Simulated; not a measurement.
# Ti₃Al: a line through an energy map, part 2 of 2

How does the energy of Ti₃Al (P6_3/mmc, No. 194; 8 atoms in the cell) vary with lattice constant a (and b), at lattice constant c = 4.976 Å?

DFT PBEsol, scalar-relativistic, plane waves, PAW. The steps go on from the part before.

### 10 Variant: xc_grid 3

The COD entry's cell or inner coordinates are ideal or old and differ from later refinements, so a difference from it is no clean test against experiment.

The input, input.yaml:

```yaml
crystal:
  lattice:
    - [5.8009, 0.0, 0.0]
    - [-2.90045, 5.0237267648, 0.0]
    - [0.0, 0.0, 4.9759]
  atoms:
    - { symbol: Ti, position: [0.8303330959, 0.1696669041, 0.25] }
    - { symbol: Ti, position: [0.6606661917, 0.8303330959, 0.75] }
    - { symbol: Ti, position: [0.8303330959, 0.6606661917, 0.25] }
    - { symbol: Ti, position: [0.1696669041, 0.8303330959, 0.75] }
    - { symbol: Ti, position: [0.3393338083, 0.1696669041, 0.25] }
    - { symbol: Ti, position: [0.1696669041, 0.3393338083, 0.75] }
    - { symbol: Al, position: [0.3333333333, 0.6666666667, 0.25] }
    - { symbol: Al, position: [0.6666666667, 0.3333333333, 0.75] }
basis:
  ecutwfc: 520.0
  xc_grid: 3
kpoints:
  mp_grid: { grid: [9, 9, 10] }
hamiltonian:
  xc: pbesol
  pseudopotentials: { kind: paw, paw: { folder: soft_1 } }
scf:
  occupations: { method: gaussian, width: 0.15 }
output:
  forces: true
  eigenvalues: true
  stress: true
```

Started as:

```console
$ dft run input.yaml --threads 4 --pin off --max-ram 8192MiB --backend cpu --events-out ev --progress --plain --runs-dir out
```

Log, shortened:

```text
Warning: <dir> the record states the generating functional pbe (its physics header spells it `PBE`), which answers neither for hamiltonian.xc's functional nor for the pbesol family's — results may be inconsistent (PPs are generated against a specific XC)
[...]
Warning: RAYON_NUM_THREADS=4 ignored (pool sized by the plan → 4); use --threads N
[...]
Pseudopotentials: kind: paw
Pseudopotential: Ti, paw, valence charge 12, recommended cutoff 420 eV (normal), <dir>
Pseudopotential: Al, paw, valence charge 3, recommended cutoff 420 eV (normal), <dir>
Functional definition: PBEsol
[...]
Crystal: 8 atoms, lattice volume = 145.008 Å³
Basis set: ecut = 520 eV, 3919 PW (Γ), exchange–correlation on 135×135×120 points (27 copies of the dense FFT grid, shifted against one another)
Bands: 47, of which v1, the nominal top of the filled ones, is band 39 counted from 1 (38 counted from 0)
Symmetry: 24 space group operations
Space group: P63/mmc (ITA 194), of the structure as read, at distance tolerance 5.3e-5 Å
k-points: 72 of 810
[...]
SCF iter   8: F=-15894.051057 eV  HF=-15894.051057 eV  |F-HF|=3.85e-9  |Δ(HF+E_count)|=   2.39e-8  Δρ=2.43e-6  dr2=6.17e-9  ethr=1.28e-10  ⟨swp⟩=9.3  Hψ=12426  notcnv=0
[...]
SCF converged after 8 iterations
Free energy (F): -15894.051057 eV
[...]
E sigma→0 (E₀):  -15894.015451 eV
Entropy (-TS):   -0.071212 eV (-8.901 meV/atom)
Fermi energy:    10.852577 eV
[...]
--- Forces (eV/Å), atoms counted from 1 ---
  atom   1  Ti    -0.00090121     0.00052031     0.00000000
  atom   2  Ti    -0.00090121    -0.00052031     0.00000000
  atom   3  Ti    -0.00000000    -0.00104063     0.00000000
  atom   4  Ti     0.00090121    -0.00052031     0.00000000
  atom   5  Ti     0.00090121     0.00052031     0.00000000
  atom   6  Ti     0.00000000     0.00104063     0.00000000
  atom   7  Al    -0.00000000    -0.00000000     0.00000000
  atom   8  Al     0.00000000     0.00000000     0.00000000
[...]
--- Stress (GPa, compression-positive) ---
       -8.627043       0.000000       0.000000
        0.000000      -8.627043       0.000000
        0.000000       0.000000     -16.577998
  P = ⅓ Tr σ = -11.2774 GPa (-112.774 kbar)
--- Band table (eV; the first three rows and the last of 72) ---
[...]
```

It took 12 s on 4 threads of Arm Neoverse V1, shared host; peak memory 0.93 GiB.

```tsv
run	ending	energy change	pressure (GPa)	gap (eV)	force (eV/Å)	cycles	time
step 9	converged	0	-11.3	0.00	0.00	8	11 s
variant	converged	0.0 meV/atom	-11.3	0.00	0.00	8	12 s
```

The changed input (numerical grids) leaves the energy the same to the digits printed.

### 11 Grid point (5.858 Å, 4.976 Å)

The input, input.yaml:

```yaml
crystal:
  lattice:
    - [5.8578, 0.0, 0.0]
    - [-2.9289, 5.0730036103, 0.0]
    - [0.0, 0.0, 4.9759]
  atoms:
    - { symbol: Ti, position: [0.8303330959, 0.1696669041, 0.25] }
    - { symbol: Ti, position: [0.6606661917, 0.8303330959, 0.75] }
    - { symbol: Ti, position: [0.8303330959, 0.6606661917, 0.25] }
    - { symbol: Ti, position: [0.1696669041, 0.8303330959, 0.75] }
    - { symbol: Ti, position: [0.3393338083, 0.1696669041, 0.25] }
    - { symbol: Ti, position: [0.1696669041, 0.3393338083, 0.75] }
    - { symbol: Al, position: [0.3333333333, 0.6666666667, 0.25] }
    - { symbol: Al, position: [0.6666666667, 0.3333333333, 0.75] }
basis:
  ecutwfc: 520.0
kpoints:
  mp_grid: { grid: [9, 9, 10] }
hamiltonian:
  xc: pbesol
  pseudopotentials: { kind: paw, paw: { folder: soft_1 } }
scf:
  occupations: { method: gaussian, width: 0.15 }
output:
  forces: true
  stress: true
  eigenvalues: true
  write_density: true
  write_potential: true
  elf: true
  volumetric_format: npy
```

Started as:

```console
$ dft run input.yaml --threads 4 --pin off --max-ram 8192MiB --backend cpu --events-out ev --progress --plain --runs-dir out
```

Log, shortened:

```text
Warning: <dir> the record states the generating functional pbe (its physics header spells it `PBE`), which answers neither for hamiltonian.xc's functional nor for the pbesol family's — results may be inconsistent (PPs are generated against a specific XC)
[...]
Warning: RAYON_NUM_THREADS=4 ignored (pool sized by the plan → 4); use --threads N
[...]
Pseudopotentials: kind: paw
Pseudopotential: Ti, paw, valence charge 12, recommended cutoff 420 eV (normal), <dir>
Pseudopotential: Al, paw, valence charge 3, recommended cutoff 420 eV (normal), <dir>
Functional definition: PBEsol
[...]
Crystal: 8 atoms, lattice volume = 147.867 Å³
Basis set: ecut = 520 eV, 3967 PW (Γ), exchange–correlation on 90×90×80 points (8 copies of the dense FFT grid, shifted against one another)
Bands: 47, of which v1, the nominal top of the filled ones, is band 39 counted from 1 (38 counted from 0)
Symmetry: 24 space group operations
Space group: P63/mmc (ITA 194), of the structure as read, at distance tolerance 5.3e-5 Å
k-points: 72 of 810
[...]
SCF iter   8: F=-15893.878945 eV  HF=-15893.878945 eV  |F-HF|=3.22e-9  |Δ(HF+E_count)|=   4.04e-8  Δρ=2.40e-6  dr2=6.40e-9  ethr=1.28e-10  ⟨swp⟩=13.0  Hψ=20149  notcnv=0
[...]
SCF converged after 8 iterations
Free energy (F): -15893.878945 eV
[...]
E sigma→0 (E₀):  -15893.843075 eV
Entropy (-TS):   -0.071740 eV (-8.968 meV/atom)
Fermi energy:    10.593375 eV
[...]
--- Forces (eV/Å), atoms counted from 1 ---
  atom   1  Ti    -0.00202837     0.00117108     0.00000000
  atom   2  Ti    -0.00202837    -0.00117108    -0.00000000
  atom   3  Ti     0.00000000    -0.00234216    -0.00000000
  atom   4  Ti     0.00202837    -0.00117108     0.00000000
  atom   5  Ti     0.00202837     0.00117108     0.00000000
  atom   6  Ti     0.00000000     0.00234216     0.00000000
  atom   7  Al    -0.00000000    -0.00000000    -0.00000000
  atom   8  Al     0.00000000     0.00000000     0.00000000
[...]
--- Stress (GPa, compression-positive) ---
      -10.627567      -0.000000       0.000000
        0.000000     -10.627567       0.000000
        0.000000       0.000000     -17.002995
  P = ⅓ Tr σ = -12.7527 GPa (-127.527 kbar)
--- Band table (eV; the first three rows and the last of 72) ---
[...]
```

It took 15 s on 4 threads of Arm Neoverse V1, shared host; peak memory 0.88 GiB.

Density in a lattice plane of the grid's cell (edges 5.86 and 5.86 Å, at 0.250 of the third edge), which holds Ti and Al.

Values in e/Å³, 12 rows by 12 columns:
```
 0.16  0.18  0.21  0.21  0.19  0.18  0.18  0.18  0.20  0.21  0.18  0.17
 0.37  0.21  0.19  0.21  0.22  0.20  0.22  0.21  0.19  0.21  0.37  0.62
 0.69  0.21  0.21  0.21  0.11  0.11  0.21  0.21  0.20  0.92  5.02  4.69
 0.37  0.19  0.22  0.11  0.05  0.11  0.22  0.19  0.37  5.40 11.93  5.40
 0.17  0.18  0.20  0.11  0.11  0.19  0.18  0.18  0.81  5.64  5.98  1.08
 0.15  0.18  0.22  0.21  0.22  0.18  0.15  0.19  0.48  0.93  0.48  0.19
 0.18  0.18  0.21  0.21  0.19  0.18  0.19  0.21  0.26  0.26  0.21  0.19
 0.37  0.20  0.19  0.20  0.37  0.81  0.48  0.26  0.24  0.26  0.48  0.81
 0.69  0.21  0.21  0.92  5.40  5.64  0.93  0.26  0.26  1.22  5.98  5.08
 0.37  0.18  0.37  5.02 11.93  5.98  0.48  0.21  0.48  5.98 11.93  5.02
 0.16  0.17  0.62  4.69  5.40  1.08  0.19  0.19  0.81  5.08  5.02  0.84
 0.14  0.16  0.37  0.69  0.37  0.17  0.15  0.18  0.37  0.69  0.37  0.16
```
Columns run along the first of these edges and rows up along the second, over one cell in 12 and 12 even steps from the bottom left corner. Atoms in the plane (fractional): Ti at (0.83, 0.17), Ti at (0.83, 0.66), Ti at (0.34, 0.17), Al at (0.33, 0.67).

ELF in the same plane.

Ten even steps from ' ' (0.00) to '@' (0.74):
```
----::::::::::::::--++****++--::..::::::::::::::
..::--++++++++++####%%%%%%##**++++++++==--::....
..::==**%%%%%%%%%%######%%%%%%%%%%##++::::::::::
--::--##@@@@@@%%++----++%%@@@@@@##==::--++####**
==..--##@@@@##--..  ..--%%@@@@##--::==%%@@@@@@%%
--..==##@@##::  ==::  --%%%%##--..==%%@@%%@@@@%%
..::++%%%%==  ::%%....++%%##==..::##@@%%%%@@@@++
..==##%%**::      ..++##%%++::..==@@@@@@@@@@**::
--**##%%##==--::==**##%%**==....==%%@@@@%%++::..
++**##%%%%%%%%%%%%%%##**++--::..--==++==--..::--
--==**%%@@@@@@%%##**==--------::--------::::::--
..::==##@@@@%%**--::......::==++******++--::....
....==##%%##++::..::----::::++%%@@%%**--::----::
--..--**##==::::++%%%%##==--++%%@@**--==##%%%%**
==::==++==::==%%@@@@@@%%++--++##++--++%%@@@@@@%%
--::----..==%%@@%%%%@@%%==::====::++@@@@%%%%@@%%
..::--..::##@@@@%%@@@@**::::--::--%%@@%%%%@@@@++
..::::..--%%@@@@@@@@##::..::::..++@@@@@@@@@@**::
----....--##%%%%##==::..----....--##%%%%##==::..
----::..::--==--....::--++--::....--==--::..::--
```
Columns run along the first of these edges and rows up along the second, over one cell in 24 and 20 even steps from the bottom left corner. Atoms in the plane (fractional): Ti at (0.83, 0.17), Ti at (0.83, 0.66), Ti at (0.34, 0.17), Al at (0.33, 0.67).

Both are smooth fields of the valence electrons: close to the nuclei they are not physical.

Outside the cores ELF peaks at 0.76 between the atoms, 1.7 Å from Ti; 0.74 beside Al, off the lines to its neighbours, 1.2 Å from Al; 0.64 in the shell around Al, 1.1 Å from Al.

On the map this point reads 118 meV/atom.

### 12 Results

This closing draws on all 2 parts.

```
lattice constant a (and b) (Å)  step  energy (meV/atom)  slope (meV/atom per Å)  pressure (GPa)  largest force on an atom (eV/Å)
                         5.517     3                 70                    −185            −1.3                            0.035
                         5.573     4                 63                     −65            −3.7                            0.023
                         5.630     5                 62                      47            −5.9                            0.014
                         5.687     6                 68                     151            −7.8                            0.007
                         5.744     7                 79                     247            −9.6                            0.002
                         5.801     9                 96                     337           −11.3                            0.001
                         5.858    11                118                     419           −12.8                            0.002
```

Energies count from the relaxed crystal. Slopes come from the forces (and the stress, where the cell changes), not from differences of energies.

```tsv
run	outcome
step 8, run with ecutwfc 550 eV, xc_grid 3 (against step 7)	-0.1 meV/atom
step 10, run with xc_grid 3 (against step 9)	0.0 meV/atom
```

Along the line the energy is lowest at 5.630 Å, 62 meV/atom from the zero. A fit to energies and slopes at the lowest point and its two neighbours puts the minimum at 5.6058 Å, with a curvature of about 2000 meV/atom per Å². The highest point computed, at 5.858 Å, lies 55 meV/atom above the lowest. This is one cut through a surface in two coordinates; the map's lowest point lies off it. With the other coordinates free, the energies away from the reference would be the same or lower.
